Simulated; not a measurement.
**NaSrHfNbO6 (F-43m): single point**

What energy and properties does NaSrHfNbO6 (F-43m) have at the given structure? Aim: a single point, for NaSrHfNbO6 (F-43m), run from a script.

All numbers are computed with an electronic-structure code, driven from Python. Level of theory: DFT PBE, plane waves, PAW.

### Step 1. The structure

The structure is cubic, space group F-43m (No. 216). Conventional cell: a = 8.162 Å, b = 8.162 Å, c = 8.162 Å, α = 90.00°, β = 90.00°, γ = 90.00°. Around Na (site symmetry -43m) lie 12 O at 2.89 Å. Around Sr (site symmetry -43m) lie 12 O at 2.89 Å. Hf (site symmetry -43m) has 6 O at 2.07 Å as nearest neighbours. Around Nb (site symmetry -43m) lie 6 O at 2.01 Å. O (site symmetry 2mm) has 1 Nb at 2.01 Å and 1 Hf at 2.07 Å and 2 Na at 2.89 Å and 2 Sr at 2.89 Å as nearest neighbours.

No structure file is read: the coordinates are typed or built in the script.

### Step 2. Script

File scf_nasrhfnbo6.py:

```python
"""SCF run for NaSrHfNbO6."""

import dft as az
from ase import Atoms
import numpy as np

atoms = Atoms(
    ["Na", "Sr", "Hf", "Nb", "O", "O", "O", "O", "O", "O"],
    scaled_positions=[
        (0.75, 0.75, 0.75),
        (0.25, 0.25, 0.25),
        (0.0, 0.0, 0.0),
        (0.5, 0.5, 0.5),
        (0.74629105, 0.25370895, 0.25370895),
        (0.25370895, 0.74629105, 0.74629105),
        (0.74629105, 0.74629105, 0.25370895),
        (0.25370895, 0.25370895, 0.74629105),
        (0.25370895, 0.74629105, 0.25370895),
        (0.74629105, 0.25370895, 0.74629105),
    ],
    cell=[
        (0.0, 4.08088287, 4.08088287),
        (4.08088287, 0.0, 4.08088287),
        (4.08088287, 4.08088287, 0.0),
    ],
    pbc=True,
)
cell = az.Crystal.from_ase(atoms)

# settings of the run
setup = (
    cell.calculation()
    .functional("PBE")
    .pseudopotentials("paw")
    .basis(41 * az.Ry)
    .kpoints(4, 4, 4, center="gamma")
    .occupations("fixed")
    .band_table()
    .forces()
    .stress()
)
def show(event):
    row = event["data"]
    if event["event"] == "scf_iter" and row.get("free_energy_ev") is not None:
        print(f"  iteration {row['iter']:3d}  F = {row['free_energy_ev']:.6f} eV  residual {row['dr2_ev']:.2e}")


done = setup.session().plan().execute(on_event=show)
rep = done.report

for key in ("converged", "n_iterations", "n_electrons", "n_kpoints", "n_pw", "n_symmetry_ops", "free_energy_ev", "fermi_energy_ev"):
    print(f"{key:18s} {rep[key]}")

gap = None if "band_edges_ev" not in rep else rep["band_edges_ev"][1] - rep["band_edges_ev"][0]
print("gap on the k mesh:", "none reported" if gap is None else f"{gap:.3f} eV")

# forces, one row an atom
forces = np.array(rep["forces_ev_ang"])
norms = np.linalg.norm(forces, axis=1)
print("largest force {:.4f} eV/A on atom {}".format(norms.max(), norms.argmax()))
print(np.array2string(forces, precision=4, suppress_small=True))

fermi = rep["fermi_energy_ev"]
print("levels less the Fermi level (eV) at the first k-points")
for k, levels in list(zip(rep["kpoints_frac"], rep["eigenvalues_ev"]))[:3]:
    print("k = ({:.3f}, {:.3f}, {:.3f})".format(*k))
    print("   ", " ".join(f"{e - fermi:.3f}" for e in levels))

# pressure is a third of the trace
stress = np.array(rep["stress_gpa"])
print(f"pressure {np.trace(stress) / 3:.3f} GPa")
print(np.round(stress, 3) + 0.0)

print(setup.to_yaml())
```

### Step 3. Launch

Launch:

```console
python scf_nasrhfnbo6.py
```

The program printed, cut to the lines that bear on the results:

```text
  iteration   8  F = -28723.082245 eV  residual 2.57e-08
converged          True
n_iterations       8
n_electrons        94.0
n_kpoints          8
n_pw               4015
n_symmetry_ops     24
free_energy_ev     -28723.082245433856
fermi_energy_ev    8.831271731831308
gap on the k mesh: 2.455 eV
largest force 0.5731 eV/A on atom 6
[[-0.      0.     -0.    ]
 [ 0.      0.      0.    ]
 [-0.      0.      0.    ]
 [ 0.     -0.     -0.    ]
 [ 0.5731  0.      0.    ]
 [-0.5731  0.     -0.    ]
 [ 0.     -0.     -0.5731]
 [-0.      0.      0.5731]
 [-0.      0.5731  0.    ]
 [ 0.     -0.5731 -0.    ]]
levels less the Fermi level (eV) at the first k-points
k = (0.000, 0.000, 0.000)
[...]
k = (0.000, 0.000, 0.250)
[...]
k = (0.000, 0.000, -0.500)
[...]
pressure -1.726 GPa
[[-1.726  0.     0.   ]
 [ 0.    -1.726  0.   ]
 [ 0.     0.    -1.726]]
crystal:
  lattice:
    - [0.0, 4.08088287, 4.08088287]
    - [4.08088287, 0.0, 4.08088287]
    - [4.08088287, 4.08088287, 0.0]
  atoms:
    - { symbol: Na, position: [0.75, 0.75, 0.75] }
    - { symbol: Sr, position: [0.25, 0.25, 0.25] }
    - { symbol: Hf, position: [0.0, 0.0, 0.0] }
    - { symbol: Nb, position: [0.5, 0.5, 0.5] }
    - { symbol: O, position: [0.7462910500000001, 0.25370895, 0.25370895] }
    - { symbol: O, position: [0.25370895000000004, 0.74629105, 0.74629105] }
    - { symbol: O, position: [0.74629105, 0.74629105, 0.25370895000000004] }
    - { symbol: O, position: [0.25370895, 0.25370895, 0.7462910500000001] }
    - { symbol: O, position: [0.25370895, 0.7462910500000001, 0.25370895] }
    - { symbol: O, position: [0.74629105, 0.25370895000000004, 0.74629105] }
basis:
  ecutwfc: 557.833418042754
kpoints:
  mp_grid:
    grid: [4, 4, 4]
    shift: [0.0, 0.0, 0.0]
hamiltonian:
  xc: pbe
  pseudopotentials:
    kind: paw
scf:
  occupations:
    method: fixed
output:
  forces: true
  stress: true
  eigenvalues: true
```

Wall time 7.4 s (1 thread, shared host).

Lines on the test bed's own set-up are left out of the output.

### Step 4. The run's own record

The report of the run holds:

| item | value |
| --- | --- |
| SCF cycles in all | 8 |
| k-points solved | 8 |
| plane waves | 4015 |
| bands | 57 |
| valence electrons | 94 |
| free energy (eV) | -28723.08225 |
| Fermi level (eV) | 8.831 |
| lowest empty less highest filled level on the mesh, by band count (eV) | 2.455 |
| pressure (GPa; positive when compressed) | -1.73 |

### Step 5. The command-line twin

Run from a file, the same calculation prints its log.

File input.yaml:

```yaml
crystal:
  lattice:
    - [0.0, 4.08088287, 4.08088287]
    - [4.08088287, 0.0, 4.08088287]
    - [4.08088287, 4.08088287, 0.0]
  atoms:
    - { symbol: Na, position: [0.75, 0.75, 0.75] }
    - { symbol: Sr, position: [0.25, 0.25, 0.25] }
    - { symbol: Hf, position: [0.0, 0.0, 0.0] }
    - { symbol: Nb, position: [0.5, 0.5, 0.5] }
    - { symbol: O, position: [0.74629105, 0.25370895, 0.25370895] }
    - { symbol: O, position: [0.25370895, 0.74629105, 0.74629105] }
    - { symbol: O, position: [0.74629105, 0.74629105, 0.25370895] }
    - { symbol: O, position: [0.25370895, 0.25370895, 0.74629105] }
    - { symbol: O, position: [0.25370895, 0.74629105, 0.25370895] }
    - { symbol: O, position: [0.74629105, 0.25370895, 0.74629105] }
basis:
  ecutwfc: 557.8334180428
kpoints:
  mp_grid: { grid: [4, 4, 4], shift: [0.0, 0.0, 0.0] }
hamiltonian:
  xc: pbe
  pseudopotentials: { kind: paw }
scf:
  occupations: { method: fixed }
output:
  forces: true
  stress: true
  eigenvalues: true
```

Launch:

```console
dft run input.yaml --threads 1 --pin off --max-ram 3072MiB --backend cpu --events-out ev --progress --plain --runs-dir out
```

The program printed, cut to the lines that bear on the results:

```text
Warning: RAYON_NUM_THREADS=1 ignored (pool sized by the plan → 1); use --threads N
[...]
Pseudopotentials: kind: paw
Pseudopotential: Na, paw, valence charge 9, recommended cutoff 420 eV (normal), Na.paw
Pseudopotential: Sr, paw, valence charge 10, recommended cutoff 420 eV (normal), Sr.paw
Pseudopotential: Hf, paw, valence charge 26, recommended cutoff 420 eV (normal), Hf.paw
Pseudopotential: Nb, paw, valence charge 13, recommended cutoff 420 eV (normal), Nb.paw
Pseudopotential: O, paw, valence charge 6, recommended cutoff 420 eV (normal), O.paw
Functional definition: PBE
[...]
Crystal: 10 atoms, lattice volume = 135.923 Å³
Basis set: ecut = 557.8334180428 eV, 4015 PW (Γ), exchange–correlation on 90×90×90 points (8 copies of the dense FFT grid, shifted against one another)
Bands: 57, of which v1, the nominal top of the filled ones, is band 47 counted from 1 (46 counted from 0)
[...]
SCF iter   8: F=-28723.082245 eV  HF=-28723.082245 eV  |F-HF|=1.22e-8  |Δ(HF+E_count)|=   5.52e-8  Δρ=3.93e-6  dr2=2.57e-8  ethr=1.06e-10  ⟨swp⟩=14.1  Hψ=2282  notcnv=0
[...]
SCF converged after 8 iterations
Free energy (F): -28723.082245 eV
[...]
E sigma→0 (E₀):  -28723.082245 eV
Fermi energy:    8.831272 eV
[...]
--- Forces (eV/Å), atoms counted from 1 ---
  atom   1  Na    -0.00000000     0.00000000     0.00000000
  atom   2  Sr     0.00000000     0.00000000     0.00000000
  atom   3  Hf    -0.00000000     0.00000000     0.00000000
  atom   4  Nb     0.00000000    -0.00000000     0.00000000
  atom   5  O      0.57313884     0.00000000    -0.00000000
  atom   6  O     -0.57313884    -0.00000000     0.00000000
  atom   7  O      0.00000000    -0.00000000    -0.57313884
  atom   8  O     -0.00000000     0.00000000     0.57313884
[...]
--- Stress (GPa, compression-positive) ---
       -1.725905       0.000000      -0.000000
       -0.000000      -1.725905       0.000000
       -0.000000       0.000000      -1.725905
  P = ⅓ Tr σ = -1.7259 GPa (-17.259 kbar)
--- Band table (eV; the first three rows and the last of 8) ---
[...]
```

Wall time 6.9 s (1 thread of an Arm CPU, shared host); peak memory 0.44 GiB.

Script and command line differ by 0.000 meV in the energy.

### Step 6. Summary of results

| quantity | value |
| --- | --- |
| free energy | -28723.0822 eV (-2872.3082 eV/atom) |
| gap on the mesh | 2.46 eV |
| pressure | -1.73 GPa |
| largest force | 0.573 eV/Å |

In words: On the mesh the gap is 2.46 eV; the true edges may lie between its points. Spin-orbit coupling is left out, which matters for the heavy elements here. The pressure of -1.7 GPa means that the cell would shrink if relaxed at this level. Forces reach 0.57 eV/Å, so the atoms aren't at rest. Reading the output:
- No spin polarisation was allowed.
- Under fixed occupations the level called the Fermi level is the highest filled one on the SCF mesh; off the mesh a filled band can lie a little above it.
- An absolute Fermi energy rests on an arbitrary zero of the periodic potential and has no direct meaning.
- Pressure is positive in compression.
- The structure comes from a database of computed cells and needn't be a stable or known phase.
- Levels are Kohn-Sham eigenvalues on this mesh, without spin-orbit coupling.
